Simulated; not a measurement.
# KF: Br on a F site, part 2 of 4

A defect calculation: Br on a F site in KF, supercell of 32 sites, in the charges +1, 0, -1.

DFT PBE, scalar-relativistic, plane waves, PAW.

### 5 The log goes on: Br on a F site (b), charge +0, atoms relaxed at the host's cell

The log, continued:

```text
  atom   3  K      0.00187115     0.00000000    -0.00000000
  atom   4  K      0.00000000    -0.00000000    -0.00000000
  atom   5  K     -0.00000000    -0.00000000     0.00000000
  atom   6  K      0.00000000     0.00000000     0.00000000
  atom   7  K     -0.00000000     0.00187115    -0.00000000
  atom   8  K      0.00000000    -0.00000000     0.00000000
  atom   9  K      0.00000000     0.00000000     0.00187115
  atom  10  K     -0.00000000     0.00000000    -0.00000000
  atom  11  K      0.00000000     0.00000000    -0.00000000
  atom  12  K      0.00000000    -0.00187115     0.00000000
  atom  13  K     -0.00000000    -0.00000000    -0.00000000
  atom  14  K      0.00000000     0.00000000    -0.00000000
  atom  15  K     -0.00000000    -0.00000000     0.00000000
  atom  16  K     -0.00000000    -0.00000000    -0.00187115
  atom  17  Br     0.00000000     0.00000000     0.00000000
  atom  18  F     -0.00000000    -0.00030176     0.00030176
  atom  19  F     -0.00000000    -0.00000000     0.00000000
  atom  20  F     -0.00030176     0.00030176     0.00000000
  atom  21  F     -0.00000000     0.00030176    -0.00030176
  atom  22  F     -0.00030176    -0.00000000     0.00030176
  atom  23  F      0.00030176     0.00030176     0.00000000
  atom  24  F     -0.00000000     0.00000000     0.00000000
  atom  25  F      0.00030176    -0.00000000     0.00030176
  atom  26  F     -0.00000000    -0.00030176    -0.00030176
  atom  27  F      0.00000000    -0.00000000    -0.00000000
  atom  28  F      0.00030176    -0.00030176     0.00000000
  atom  29  F     -0.00000000     0.00030176     0.00030176
  atom  30  F     -0.00030176     0.00000000    -0.00030176
  atom  31  F     -0.00030176    -0.00030176    -0.00000000
  atom  32  F      0.00030176     0.00000000    -0.00030176
  max |Σ_I F_I| component: 9.76e-19 eV/Å
--- Band table (eV) ---
  k-point 0: bands = ["-24.7792", "-24.7792", "-24.7792", "-24.7430", "-24.7430", "-24.7430", "-24.6956", "-24.6747", "-24.6747", "-24.6747", "-24.6611", "-24.6611", "-24.6601", "-24.6601", "-24.6601", "-24.6563", "-17.6433", "-17.6433", "-17.6433", "-17.1862", "-17.1862", "-17.1817", "-17.1811", "-17.1811", "-17.1811", "-17.1781", "-17.1781", "-17.1781", "-17.1740", "-17.1740", "-17.1740", "-10.3435", "-8.4453", "-8.4453", "-8.4453", "-8.4269", "-8.4269", "-8.4269", "-8.4199", "-8.4199", "-8.3425", "-8.3332", "-8.3332", "-8.3332", "-8.2838", "-8.2838", "-8.2838", "-8.2702", "-8.2702", "-8.2547", "-8.2547", "-8.2547", "-8.2164", "-8.2064", "-8.2064", "-8.1872", "-8.1872", "-8.1872", "-8.1774", "-8.1725", "-8.1725", "-8.1725", "-8.1615", "-8.1615", "-8.1615", "-8.1407", "-8.1407", "-8.1407", "-8.1388", "-8.1388", "-8.1388", "-8.0856", "-8.0856", "-8.0768", "-8.0768", "-8.0768", "-8.0518", "-8.0518", "-8.0518", "-7.8861", "0.7543", "0.7543", "0.7543", "0.7614", "0.7614", "0.7614", "0.8393", "0.8393", "0.8455", "1.0447", "1.0447", "1.0447", "1.0778", "1.0970", "1.0970", "1.0970", "1.1293", "1.1293", "1.1293", "1.1469", "1.1469", "1.1469", "1.1702", "1.1702", "1.2032", "1.2339", "1.2339", "1.2339", "1.2448", "1.2448", "1.2448", "1.2648", "1.2648", "1.2849", "1.2862", "1.2862", "1.2862", "1.3120", "1.3120", "1.3120", "1.3387", "1.3387", "1.3387", "1.3457", "1.3457", "1.9370", "1.9370", "1.9370", "8.9723", "8.9723", "8.9723", "9.0648", "10.0775", "10.0775", "10.0775", "10.3011", "10.3011", "10.3844", "10.4181", "10.4181", "10.4181", "10.5020", "10.5020", "10.5020", "10.9929", "10.9929", "11.1421", "11.1421", "11.1421", "11.1525", "11.1525", "11.1525", "11.2625", "11.2625", "11.2625", "11.3568", "11.3568", "11.3568", "11.3942", "11.6610"]
[... 1 line left out ...]
--- Relaxed structure (4 steps of the walk, 4 accepted, 0 SCFs on fresh bases) ---
  F+E_penalty+E_count = -39555.40027199 eV   max|allowed force component| = 1.871e-3 eV/Å
  atoms:
    - { symbol: K, position: [0.25000000000000006, 0.7718443790552175, 0.021844379055217578] }
    - { symbol: K, position: [0.25000000000000006, 1.0, 0.7499999999999999] }
    - { symbol: K, position: [0.25, 0.22815562094478245, 0.4781556209447825] }
    - { symbol: K, position: [0.0, 0.75, 0.25000000000000006] }
    - { symbol: K, position: [0.24999999999999994, 0.49999999999999994, 0.25] }
    - { symbol: K, position: [1.0, 1.0, 1.0] }
    - { symbol: K, position: [-0.021844379055217578, 0.22815562094478248, 0.75] }
    - { symbol: K, position: [0.7499999999999999, 0.7499999999999999, 0.5] }
    - { symbol: K, position: [-0.021844379055217546, 0.5, 0.4781556209447825] }
    - { symbol: K, position: [0.7500000000000001, 1.0000000000000002, 0.25000000000000006] }
    - { symbol: K, position: [0.75, 0.25000000000000006, 0.0] }
    - { symbol: K, position: [0.5218443790552176, 0.7718443790552174, 0.7499999999999999] }
    - { symbol: K, position: [0.75, 0.5, 0.7499999999999999] }
    - { symbol: K, position: [0.4999999999999999, 0.9999999999999999, 0.5] }
    - { symbol: K, position: [0.49999999999999994, 0.24999999999999994, 0.25] }
    - { symbol: K, position: [0.5218443790552175, 0.5, 0.021844379055217564] }
    - { symbol: Br, position: [0.24999999999999994, 0.5, 0.75] }
    - { symbol: F, position: [0.25, 0.7539134657235189, 0.4960865342764808] }
    - { symbol: F, position: [0.25, -9.119332587802968e-19, 0.25] }
    - { symbol: F, position: [-0.003913465723519111, 0.5, 0.003913465723519083] }
    - { symbol: F, position: [0.25, 0.2460865342764809, 0.003913465723519128] }
    - { symbol: F, position: [-0.003913465723519131, 0.7539134657235192, 0.7500000000000001] }
    - { symbol: F, position: [-0.003913465723519083, -0.007826931447038193, 0.49608653427648086] }
    - { symbol: F, position: [0.75, 0.5, 0.24999999999999997] }
    - { symbol: F, position: [-0.00391346572351913, 0.2460865342764809, 0.24217306855296175] }
    - { symbol: F, position: [0.7578269314470384, 0.7539134657235192, 0.00391346572351913] }
    - { symbol: F, position: [0.7499999999999999, -9.119332587802983e-19, 0.7499999999999999] }
    - { symbol: F, position: [0.5039134657235191, 0.5, 0.49608653427648086] }
    - { symbol: F, position: [0.7421730685529616, 0.24608653427648092, 0.49608653427648075] }
    - { symbol: F, position: [0.5039134657235191, 0.7539134657235191, 0.2578269314470382] }
    - { symbol: F, position: [0.5039134657235191, 0.007826931447038193, 0.003913465723519111] }
    - { symbol: F, position: [0.5039134657235191, 0.24608653427648083, 0.75] }
```

Run time: 27 s. Hardware: 4 threads of Arm Neoverse V1, shared host; peak memory 1.3 GiB.

Step by step:

| step | energy from step 1 (eV/cell) | largest force component (eV/Å) |
| --- | --- | --- |
| 1 | 0.0000 | 1.8340 |
| 2 | -1.1623 | 0.2120 |
| 3 | -1.2458 | 0.0384 |
| 4 | -1.2478 | 0.0019 |

Step 1 is the start.

The largest move, 0.24 Å, is shared by several atoms, K7 among them.

For the maps the cell is shifted so that the defect's site lies at its middle.

Density in a lattice plane of the grid's cell (edges 9.39 and 9.39 Å, at 0.500 of the third edge), which holds K and Br and F.

Ten even steps from '0' (0.01 e/Å³) to '9' (12.91 e/Å³):
```
410000000002210000000002
000000000000000000000000
000000000000000000010000
000000320000000000232000
000004940000000001331000
000002310000000001110000
000000000000000000000000
000000000000000000000000
221000000000000000000000
331000000000000000000002
210000000000000000000002
000000000000000000000000
000000000000000000000000
000000110000000000120000
000012320000000002861000
000013310000000002520000
000011100000000000000000
000000000000000000000000
220000000000221000000000
950000000002331000000003
```
Columns run along the first of these edges and rows up along the second, over one cell in 24 and 20 even steps from the bottom left corner. Atoms in the plane (fractional): K at (0.51, 0.99), K at (0.23, 0.22), K at (0.01, 0.49), K at (0.78, 0.77), Br at (0.51, 0.49), F at (0.25, 0.75), F at (0.01, 0.99), F at (0.76, 0.24).

ELF in the same plane.

Ten even steps from '0' (0.00) to '9' (0.88):
```
896200000499998200000279
751000110169972000232037
100004774002200004999501
000158898400000049989920
000488588400000179889810
000489996100120059998300
010047741014785114651000
886101100169999720000004
999600001799659962000069
689600015994019972000399
998200016994279840000499
971000002799998400010169
200002431268862002564102
000069996113310038998500
000699898200000279679510
001898897100000389897200
000599981000010048862000
662035410004886102310003
998300000059999500000048
588500000499689600000389
```
Columns run along the first of these edges and rows up along the second, over one cell in 24 and 20 even steps from the bottom left corner. Atoms in the plane (fractional): K at (0.51, 0.99), K at (0.23, 0.22), K at (0.01, 0.49), K at (0.78, 0.77), Br at (0.51, 0.49), F at (0.25, 0.75), F at (0.01, 0.99), F at (0.76, 0.24).

Both are smooth fields of the valence electrons: close to the nuclei they are not physical.

The highest ELF values outside the cores: 0.88 in the shell around Br, 0.9 Å from Br; 0.82 in the shell around F, 0.6 Å from F.

### 6 Charge state +1


input.yaml reads:

```yaml
crystal:
  lattice:
    - [5.4206645416, -5.4206645416, -5.4206645416]
    - [-5.4206645416, -5.4206645416, 5.4206645416]
    - [-5.4206645416, 5.4206645416, -5.4206645416]
  atoms:
    - { symbol: K, position: [0.25, 0.7718443791, 0.0218443791], spin: 0.143 }
    - { symbol: K, position: [0.25, 1.0, 0.75] }
    - { symbol: K, position: [0.25, 0.2281556209, 0.4781556209], spin: 0.143 }
    - { symbol: K, position: [0.0, 0.75, 0.25] }
    - { symbol: K, position: [0.25, 0.5, 0.25] }
    - { symbol: K, position: [1.0, 1.0, 1.0] }
    - { symbol: K, position: [-0.0218443791, 0.2281556209, 0.75], spin: 0.143 }
    - { symbol: K, position: [0.75, 0.75, 0.5] }
    - { symbol: K, position: [-0.0218443791, 0.5, 0.4781556209], spin: 0.143 }
    - { symbol: K, position: [0.75, 1.0, 0.25] }
    - { symbol: K, position: [0.75, 0.25, 0.0] }
    - { symbol: K, position: [0.5218443791, 0.7718443791, 0.75], spin: 0.143 }
    - { symbol: K, position: [0.75, 0.5, 0.75] }
    - { symbol: K, position: [0.5, 1.0, 0.5] }
    - { symbol: K, position: [0.5, 0.25, 0.25] }
    - { symbol: K, position: [0.5218443791, 0.5, 0.0218443791], spin: 0.143 }
    - { symbol: Br, position: [0.25, 0.5, 0.75], spin: 0.143 }
    - { symbol: F, position: [0.25, 0.7539134657, 0.4960865343] }
    - { symbol: F, position: [0.25, 0.0, 0.25] }
    - { symbol: F, position: [-0.0039134657, 0.5, 0.0039134657] }
    - { symbol: F, position: [0.25, 0.2460865343, 0.0039134657] }
    - { symbol: F, position: [-0.0039134657, 0.7539134657, 0.75] }
    - { symbol: F, position: [-0.0039134657, -0.0078269314, 0.4960865343] }
    - { symbol: F, position: [0.75, 0.5, 0.25] }
    - { symbol: F, position: [-0.0039134657, 0.2460865343, 0.2421730686] }
    - { symbol: F, position: [0.7578269314, 0.7539134657, 0.0039134657] }
    - { symbol: F, position: [0.75, 0.0, 0.75] }
    - { symbol: F, position: [0.5039134657, 0.5, 0.4960865343] }
    - { symbol: F, position: [0.7421730686, 0.2460865343, 0.4960865343] }
    - { symbol: F, position: [0.5039134657, 0.7539134657, 0.2578269314] }
    - { symbol: F, position: [0.5039134657, 0.0078269314, 0.0039134657] }
    - { symbol: F, position: [0.5039134657, 0.2460865343, 0.75] }
  host:
    lattice:
      - [0.0, 2.7103322708, 2.7103322708]
      - [2.7103322708, 0.0, 2.7103322708]
      - [2.7103322708, 2.7103322708, 0.0]
    atoms:
      - { symbol: K, position: [0.0, 0.0, 0.0] }
      - { symbol: F, position: [0.5, 0.5, 0.5] }
total_charge: 1
basis:
  ecutwfc: 420
  xc_grid: 2
kpoints:
  mp_grid: { grid: [2, 2, 2], shift: [0.5, 0.5, 0.5] }
hamiltonian:
  xc: pbe
scf:
  occupations: { method: gaussian, width: 0.01 }
output:
  forces: true
  stress: false
  eigenvalues: true
  populations: true
  charged_corrections:
    defect_position: [0.25, 0.5, 0.75]
    epsilon: [[6.5394, 0.0, 0.0], [0.0, 6.5394, 0.0], [0.0, 0.0, 6.5394]]
  write_density: true
  write_potential: true
  elf: true
  volumetric_format: npy
magnetization:
  spin_polarized: true
relax:
  adjacent_minimum: "off"
  f_tol: 0.025
  max_steps: 45
```

On the command line:

```console
$ dft run input.yaml --threads 4 --pin off --max-ram 6144MiB --backend cpu --events-out ev --progress --plain --runs-dir out
```

The program printed, shortened:

```text
Warning: RAYON_NUM_THREADS=4 ignored (pool sized by the plan → 4); use --threads N
[...]
[... 5 set-up lines as earlier in the session ...]
[...]
Crystal: 32 atoms, lattice volume = 637.115 Å³
[...]
Starting moments: Σ|m| = 1.001 μB on 7 of 32 sites; this step starts from the density that it was given
[...]
spin=Collinear: Resta preconditioning applied to the charge; magnetization (m = ρ↑ − ρ↓) channel mixes plain (no charge-response kernel on spin).
[...]
SCF iter   7: F=—  HF=-39557.034446 eV  |F-HF|=—  |Δ(HF+E_count)|=   7.39e-4  Δρ=2.75e-5 (↑2.02e-5 ↓2.75e-5)  dr2=1.84e-5  dr2_m=8.50e-7  M=1.000 μB ∫|m|=1.039 μB  β_m=0.78  ethr=1.15e-7  ⟨swp⟩=2.0  Hψ=697  notcnv=0  defer=108
```

### 7 More of the same log: Br on a F site (b), charge +1, atoms relaxed at the host's cell

Output, continued, shortened:

```text
SCF iter   8: F=—  HF=-39557.034450 eV  |F-HF|=—  |Δ(HF+E_count)|=   4.49e-6  Δρ=1.81e-5 (↑4.48e-6 ↓1.81e-5)  dr2=6.31e-6  dr2_m=4.31e-7  M=1.000 μB ∫|m|=1.039 μB  β_m=0.89  ethr=1.24e-9  ⟨swp⟩=17.2  Hψ=5390  notcnv=0
[...]
relax step   2: F+E_penalty+E_count = -39557.03445046 eV  Δ(F+E_penalty+E_count) = -3.263e-3 eV  max|allowed force component| = 2.367e-1 eV/Å  Δτ_max = 0.0674 Å  (10 SCF iters, dr2 threshold 3.17e-6 eV, accepted)
[...]
  F (periodic)     = -39557.074432  (uncorrected; the corrections below are reported, never added to it)
[...]
  F Makov-Payne    = -39556.704849  (F + E_corr1; no measured alignment; for a localised charge, not one spread in a band: unchecked)
  no potential alignment in this run, which stands beside a crystal: run the host's input off dft write-host-input, and read the two finished runs by dft place-levels (neither reads a slab, a wire or a sheet, whose cell leaves a vacuum)
--- Band table (eV) ---
```

[end of part 2 of 4]
